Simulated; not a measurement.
**ZnNi: what the functional changes**

Aim: hold the geometry of ZnNi and change the functional (LDA, PBEsol, PBE), with LAPW and PAW, to see how pressure and electronic structure move. Some runs scale the volume too.

Program: an electronic-structure code. Level of theory: DFT, scalar-relativistic, functionals as named in each step. These are calculated values, not measurements.

1 further run of the same task is left out (it didn't finish).

### Step 1. The starting structure

It takes space group Pm-3m (No. 221, cubic). The conventional cell has a = 2.889 Å, b = 2.889 Å, c = 2.889 Å, α = 90.00°, β = 90.00°, γ = 90.00°. Zn (site symmetry m-3m) is surrounded by 8 Ni at 2.50 Å. Ni (site symmetry m-3m) is surrounded by 8 Zn at 2.50 Å.

Coordinates:

```cif
data_structure
_symmetry_space_group_name_H-M 'P 1'
_symmetry_Int_Tables_number 1
_cell_length_a 2.8891
_cell_length_b 2.8891
_cell_length_c 2.8891
_cell_angle_alpha 90.000
_cell_angle_beta 90.000
_cell_angle_gamma 90.000
_cell_volume 24.12
loop_
_atom_site_label
_atom_site_type_symbol
_atom_site_fract_x
_atom_site_fract_y
_atom_site_fract_z
_atom_site_occupancy
Zn1 Zn 0.50000 0.50000 0.50000 1
Ni1 Ni 0.00000 0.00000 0.00000 1
```

Atoms are numbered in the order of the input: Zn1, Ni2.

### Step 2. LDA, LAPW

input.yaml

```yaml
crystal:
  lattice:
    - [2.889128, 0.0, 0.0]
    - [0.0, 2.889128, 0.0]
    - [0.0, 0.0, 2.889128]
  atoms:
    - { symbol: Zn, position: [0.5, 0.5, 0.5] }
    - { symbol: Ni, position: [0.0, 0.0, 0.0] }
kpoints:
  mp_grid: { grid: [13, 13, 13] }
  band_path:
    path:
      - [0.0, 0.0, 0.0]
      - [0.0, 0.5, 0.0]
      - [0.5, 0.5, 0.0]
      - [0.0, 0.0, 0.0]
      - [0.5, 0.5, 0.5]
      - [0.0, 0.5, 0.0]
      - [0.5, 0.5, 0.5]
      - [0.5, 0.5, 0.0]
    npoints: 5
scf:
  occupations: { method: fermi_dirac, width: 0.08 }
hamiltonian:
  xc: lda
  pseudopotentials: { kind: all_electron, lapw: { basis_error: 0.001 } }
output:
  forces: true
  stress: true
  eigenvalues: true
```

The run is started by

```console
> dft run input.yaml --threads 1 --pin off --max-ram 2048MiB --backend cpu --events-out ev --progress --plain --runs-dir out
```

Log (excerpt; [...] marks lines left out):

```text
LAPW: plane waves up to 8.987 Å⁻¹, error target 1.0e-3 eV per atom; small_component_spin mean_spin; Ni in spheres of 1.249 Å, 18 of its electrons in bands, Dirac shells []; Zn in spheres of 1.253 Å, 20 of its electrons in bands, Dirac shells []
[...]
Pseudopotentials: kind: all_electron
Pseudopotential: Zn, LAPW, valence charge 20, Koelling and Harmon's equation, gaussian nucleus
Pseudopotential: Ni, LAPW, valence charge 18, Koelling and Harmon's equation, gaussian nucleus
Functional definition: SPW92
[...]
Crystal: 2 atoms, lattice volume = 24.116 Å³
Basis set: ecut = 307.73440913979834 eV, 305 PW (Γ), exchange–correlation at level 2
Bands: 23, of which v1, the nominal top of the filled ones, is band 19 counted from 1 (18 counted from 0)
Symmetry: 48 space group operations
Space group: Pm-3m (ITA 221), of the structure as read, at distance tolerance 2.9e-5 Å
k-points: 84 of 2197
[...]
SCF iter   1: F=—  HF=-90119.075801 eV  |F-HF|=—  |Δ(HF+E_count)|=         —  Δρ=7.80e-2  dr2=2.31e0  ethr=6.08e-3  ⟨swp⟩=2.0  Hψ=12346  notcnv=0
[...]
SCF iter   8: F=-90117.467252 eV  HF=-90117.467252 eV  |F-HF|=2.86e-8  |Δ(HF+E_count)|=   1.51e-6  Δρ=1.20e-5  dr2=1.33e-8  ethr=2.69e-9  ⟨swp⟩=2.1  Hψ=5549  notcnv=0
[...]
NSCF: frozen V_eff on 36 k-points
SCF converged after 8 iterations
Free energy (F): -90117.467252 eV
[...]
E sigma→0 (E₀):  -90117.455129 eV
Entropy (-TS):   -0.024246 eV (-12.123 meV/atom)
Fermi energy:    16.481675 eV
[...]
--- Forces (eV/Å), atoms counted from 1 ---
  atom   1  Zn    -0.00000000     0.00000000    -0.00000000
  atom   2  Ni    -0.00000000     0.00000000     0.00000000
[...]
--- Stress (GPa, compression-positive) ---
      -13.487768      -0.000000       0.000000
       -0.000000     -13.487768       0.000000
        0.000000       0.000000     -13.487768
  P = ⅓ Tr σ = -13.4878 GPa (-134.878 kbar)
--- Band table (eV; the first three rows and the last of 84) ---
  k-point 0: bands = ["-108.5956", "-85.5803", "-63.2136", "-63.2136", "-63.2136", "-46.4130", "-46.4130", "-46.4130", "6.3989", "8.9084", "8.9084", "9.6858", "9.6858", "9.6858", "14.3302", "14.3302", "15.5790", "15.5790", "15.5790", "23.6052", "23.6052", "23.6052", "29.2010"]
[...]
```

Wall time 18 s (1 thread of AMD EPYC 7R43 (Zen 3), shared host); peak memory 0.43 GiB.

This run gives: pressure -13.49 GPa; no gap.

### Step 3. LDA, PAW

Edit input.yaml of step 2 so:

```diff
@@ -25,3 +25,3 @@
   xc: lda
-  pseudopotentials: { kind: all_electron, lapw: { basis_error: 0.001 } }
+  pseudopotentials: { kind: paw }
 output:
@@ -30 +30,2 @@
   eigenvalues: true
+  efg: { contact_densities: true }
```

The run is started by

```console
> dft run input.yaml --threads 1 --pin off --max-ram 2048MiB --backend cpu --events-out ev --progress --plain --runs-dir out
```

Log (excerpt; [...] marks lines left out):

```text
[...]
Pseudopotentials: kind: paw
Pseudopotential: Zn, paw, valence charge 12, recommended cutoff 420 eV (normal)
Pseudopotential: Ni, paw, valence charge 18, recommended cutoff 420 eV (normal)
Functional definition: SPW92
[...]
Crystal: 2 atoms, lattice volume = 24.116 Å³
Basis set: ecut = 420 eV, 461 PW (Γ)
Bands: 19, of which v1, the nominal top of the filled ones, is band 15 counted from 1 (14 counted from 0)
Symmetry: 48 space group operations
Space group: Pm-3m (ITA 221), of the structure as read, at distance tolerance 2.9e-5 Å
k-points: 84 of 2197
[...]
SCF iter   1: F=—  HF=-9020.132363 eV  |F-HF|=—  |Δ(HF+E_count)|=         —  Δρ=2.55e-2  dr2=8.83e-2  ethr=1.77e-3  ⟨swp⟩=5.1  Hψ=6962  notcnv=0
[...]
SCF iter   6: F=-9020.120966 eV  HF=-9020.120966 eV  |F-HF|=1.09e-8  |Δ(HF+E_count)|=   4.14e-7  Δρ=1.50e-5  dr2=1.75e-8  ethr=3.33e-10  ⟨swp⟩=6.3  Hψ=8174  notcnv=0
[...]
  atom   1  Zn     0.00000000     0.00000000    -0.00000000
  atom   2  Ni    -0.00000000     0.00000000    -0.00000000
[...]
--- Stress (GPa, compression-positive) ---
      -13.470455      -0.000000       0.000000
        0.000000     -13.470455       0.000000
        0.000000       0.000000     -13.470455
  P = ⅓ Tr σ = -13.4705 GPa (-134.705 kbar)
--- PAW observables at the nuclei: V_zz in 10²¹ V/m², potentials from the cell's mean, atoms counted from 1 ---
  atom   1  Zn V_zz =    -0.000000   η = 0.0000   by run symmetry: forbidden
            electrostatic potential = -3949.891436 V   contact ρ = 165753.212912 e/Å³
  atom   2  Ni V_zz =    -0.000000   η = 0.0000   by run symmetry: forbidden
            electrostatic potential = -3574.230779 V   contact ρ = 129690.095734 e/Å³
--- Band table (eV; the first three rows and the last of 84) ---
  k-point 0: bands = ["-87.4422", "-48.2736", "-48.2736", "-48.2736", "4.5396", "7.0398", "7.0398", "7.8147", "7.8147", "7.8147", "12.4731", "12.4731", "13.7227", "13.7227", "13.7227", "21.7538", "21.7538", "21.7538", "27.3379"]
[...]
```

Run time: 3.9 s. Hardware: 1 thread of AMD EPYC 7R43 (Zen 3), shared host; peak memory 0.44 GiB.

This run gives: pressure -13.47 GPa; no gap.

### Step 4. PBEsol, LAPW

Edit input.yaml of step 3 so:

```diff
@@ -24,4 +24,4 @@
 hamiltonian:
-  xc: lda
-  pseudopotentials: { kind: paw }
+  xc: pbesol
+  pseudopotentials: { kind: all_electron, lapw: { basis_error: 0.001 } }
 output:
@@ -30,2 +30 @@
   eigenvalues: true
-  efg: { contact_densities: true }
```

The run is started by

```console
> dft run input.yaml --threads 1 --pin off --max-ram 2048MiB --backend cpu --events-out ev --progress --plain --runs-dir out
```

Log (excerpt; [...] marks lines left out):

```text
LAPW: plane waves up to 8.983 Å⁻¹, error target 1.0e-3 eV per atom; small_component_spin mean_spin; Ni in spheres of 1.249 Å, 18 of its electrons in bands, Dirac shells []; Zn in spheres of 1.253 Å, 20 of its electrons in bands, Dirac shells []
[...]
Pseudopotentials: kind: all_electron
Pseudopotential: Zn, LAPW, valence charge 20, Koelling and Harmon's equation, gaussian nucleus
Pseudopotential: Ni, LAPW, valence charge 18, Koelling and Harmon's equation, gaussian nucleus
Functional definition: PBEsol
[...]
Crystal: 2 atoms, lattice volume = 24.116 Å³
Basis set: ecut = 307.4369843355487 eV, 305 PW (Γ), exchange–correlation at level 2
Bands: 23, of which v1, the nominal top of the filled ones, is band 19 counted from 1 (18 counted from 0)
Symmetry: 48 space group operations
Space group: Pm-3m (ITA 221), of the structure as read, at distance tolerance 2.9e-5 Å
k-points: 84 of 2197
[...]
SCF iter   1: F=—  HF=-90185.098667 eV  |F-HF|=—  |Δ(HF+E_count)|=         —  Δρ=7.75e-2  dr2=2.28e0  ethr=6.00e-3  ⟨swp⟩=2.0  Hψ=12340  notcnv=0
[...]
SCF iter   9: F=-90183.539408 eV  HF=-90183.539408 eV  |F-HF|=4.18e-9  |Δ(HF+E_count)|=   1.30e-9  Δρ=1.36e-6  dr2=5.83e-10  ethr=3.41e-11  ⟨swp⟩=2.6  Hψ=5610  notcnv=0
[...]
NSCF: frozen V_eff on 36 k-points
SCF converged after 9 iterations
Free energy (F): -90183.539408 eV
[...]
E sigma→0 (E₀):  -90183.527187 eV
Entropy (-TS):   -0.024442 eV (-12.221 meV/atom)
Fermi energy:    16.726030 eV
[...]
--- Forces (eV/Å), atoms counted from 1 ---
  atom   1  Zn     0.00000000     0.00000000    -0.00000000
  atom   2  Ni    -0.00000000     0.00000000    -0.00000000
[...]
--- Stress (GPa, compression-positive) ---
       -7.531921      -0.000000       0.000000
       -0.000000      -7.531921       0.000000
        0.000000       0.000000      -7.531921
  P = ⅓ Tr σ = -7.5319 GPa (-75.319 kbar)
--- Band table (eV; the first three rows and the last of 84) ---
[... band rows left out ...]
[...]
```

It took 18 s on 1 thread of AMD EPYC 7R43 (Zen 3), shared host; peak memory 0.44 GiB.

In short: pressure -7.53 GPa; no gap.

### Step 5. PBEsol, PAW

Edit input.yaml of step 4 so:

```diff
@@ -25,3 +25,3 @@
   xc: pbesol
-  pseudopotentials: { kind: all_electron, lapw: { basis_error: 0.001 } }
+  pseudopotentials: { kind: paw }
 output:
@@ -30 +30,6 @@
   eigenvalues: true
+  efg: { contact_densities: true }
+  write_density: true
+  write_potential: true
+  elf: true
+  volumetric_format: npy
```

The run is started by

```console
> dft run input.yaml --threads 1 --pin off --max-ram 2048MiB --backend cpu --events-out ev --progress --plain --runs-dir out
```

Log (excerpt; [...] marks lines left out):

```text
[...]
Pseudopotentials: kind: paw
Pseudopotential: Zn, paw, valence charge 12, recommended cutoff 420 eV (normal)
Pseudopotential: Ni, paw, valence charge 18, recommended cutoff 420 eV (normal)
Functional definition: PBEsol
[...]
Crystal: 2 atoms, lattice volume = 24.116 Å³
Basis set: ecut = 420 eV, 461 PW (Γ), exchange–correlation on 40×40×40 points (8 copies of the dense FFT grid, shifted against one another)
Bands: 19, of which v1, the nominal top of the filled ones, is band 15 counted from 1 (14 counted from 0)
Symmetry: 48 space group operations
Space group: Pm-3m (ITA 221), of the structure as read, at distance tolerance 2.9e-5 Å
k-points: 84 of 2197
[...]
SCF iter   1: F=—  HF=-9086.394794 eV  |F-HF|=—  |Δ(HF+E_count)|=         —  Δρ=2.69e-2  dr2=1.12e-1  ethr=1.77e-3  ⟨swp⟩=5.1  Hψ=6930  notcnv=0
[...]
  atom   1  Zn     0.00000000    -0.00000000    -0.00000000
  atom   2  Ni    -0.00000000     0.00000000     0.00000000
[...]
--- Stress (GPa, compression-positive) ---
       -7.551625       0.000000       0.000000
       -0.000000      -7.551625       0.000000
        0.000000       0.000000      -7.551625
  P = ⅓ Tr σ = -7.5516 GPa (-75.516 kbar)
--- PAW observables at the nuclei: V_zz in 10²¹ V/m², potentials from the cell's mean, atoms counted from 1 ---
  atom   1  Zn V_zz =    +0.000000   η = 0.0000   by run symmetry: forbidden
            electrostatic potential = -3949.873214 V   contact ρ = 166279.075548 e/Å³
  atom   2  Ni V_zz =    +0.000000   η = 0.0000   by run symmetry: forbidden
            electrostatic potential = -3574.336577 V   contact ρ = 130120.280445 e/Å³
--- Band table (eV; the first three rows and the last of 84) ---
  k-point 0: bands = ["-87.7099", "-48.2593", "-48.2593", "-48.2593", "4.7621", "7.3632", "7.3632", "8.1533", "8.1533", "8.1533", "12.7299", "12.7299", "13.9796", "13.9796", "13.9796", "22.0192", "22.0192", "22.0192", "27.4604"]
[...]
```

Run time: 5 s. Hardware: 1 thread of AMD EPYC 7R43 (Zen 3), shared host; peak memory 0.44 GiB.

This run gives: pressure -7.55 GPa; no gap.

(Part 1 of 2 ends here.)
